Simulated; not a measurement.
# LiPb (Pm-3m): convergence test of the plane-wave cutoff from a Python script

The task is a convergence test of the plane-wave cutoff, for LiPb (Pm-3m).

Program: an electronic-structure code through its Python package. Level of theory: DFT PBE, plane waves, PAW. These are calculated values, not measurements.

### Step 1. The system

Symmetry: Pm-3m, No. 221, cubic system. Conventional cell: a = 3.522 Å, b = 3.522 Å, c = 3.522 Å, α = 90.00°, β = 90.00°, γ = 90.00°. Li (site symmetry m-3m) has 8 Pb at 3.05 Å as nearest neighbours. Around Pb (site symmetry m-3m) lie 8 Li at 3.05 Å.

The script holds or builds the structure itself.

### Step 2. The code

File ecut.py:

```python
import warnings

import dft as az
from ase import Atoms
import matplotlib.pyplot as plt


def main() -> None:
    warnings.simplefilter('ignore', az.DeckWarning)

    atoms = Atoms(
        ['Li', 'Pb'],
        scaled_positions=[
            (0.5, 0.5, 0.5),
            (0.0, 0.0, 0.0),
        ],
        cell=[
            (3.522, 0.0, 0.0),
            (0.0, 3.522, 0.0),
            (0.0, 0.0, 3.522),
        ],
        pbc=True,
    )
    structure = az.Crystal.from_ase(atoms)

    job = (
        structure.calculation()
        .functional(az.Functional.PBE)
        .kpoints(spacing=0.32)
        .occupations('cold', width=0.1)
    )

    rows = []
    for value in [250, 350, 450, 550]:
        data = job.basis(value).run(threads=1).report
        rows.append((value, data['free_energy_ev'] / len(data['lattice']['sites']), data['n_iterations'], data['n_pw']))

    print(' cutoff (eV)   F/atom (eV)    iterations   plane waves')
    for row in rows:
        print(f'{str(row[0]):>12s}  {row[1]:12.5f}  {row[2]:12d}  {row[3]:12d}')

    for row in rows[:-1]:
        shift = 1000 * (row[1] - rows[-1][1])
        print(f'{row[0]}: {shift:+.2f} meV/atom' + ('  (within 5 meV)' if abs(shift) < 5 else ''))
    plt.figure(figsize=(4.5, 3))
    plt.plot([str(row[0]) for row in rows], [1000 * (row[1] - rows[-1][1]) for row in rows], 'o-')
    plt.xlabel('cutoff (eV)')
    plt.ylabel('F - F(last) (meV/atom)')
    plt.tight_layout()
    plt.savefig('ecut.png', dpi=100)


if __name__ == '__main__':
    main()
```

### Step 3. Launch

Run with:

```sh
python ecut.py
```

The log of the run:

```text
 cutoff (eV)   F/atom (eV)    iterations   plane waves
         250   -6055.49924             6           389
         350   -6055.83569             5           619
         450   -6055.83670             5           949
         550   -6055.83688             5          1309
250: +337.64 meV/atom
350: +1.20 meV/atom  (within 5 meV)
450: +0.18 meV/atom  (within 5 meV)
```

Wall time 3.9 s (1 thread, shared host).

Lines on the test bed's own set-up are left out of the output.

### Step 4. What each run gave

From the records of these 4 runs:

```tsv
run	cutoff (eV)	energy from run 4 (meV/atom)	SCF cycles	CPU time (s)
1	250	337.64	6	0.53
2	350	1.20	5	0.45
3	450	0.18	5	0.66
4	550	0.00	5	0.83
```

Energies are free energies F = E - TS of the smeared occupations. 

### Step 5. Outcome

```
                              quantity           value
                         runs compared               4
       last run but one, from the last  +0.18 meV/atom
within 5 meV/atom of the last run from             350
```

**Reading.** Runs 1, 2: each has a cutoff under the recommended one, so what rests on them isn't a property of the system. From 350 eV on it stays within 5 meV an atom of the value at 550 eV; the first row (250 eV) is off by 337.6 meV and the last but one by 0.18 meV. The energy falls steadily, as expected when plane waves are added. Caveats:
- For a metal this k-point mesh is coarse: on a finer one energies can move by several to tens of meV an atom and pressures by half a GPa or more, differences at one mesh by less.
- Spin-orbit coupling, which matters for elements this heavy, is left out.
- Shifts are counted from the last row, which is itself no proven limit.
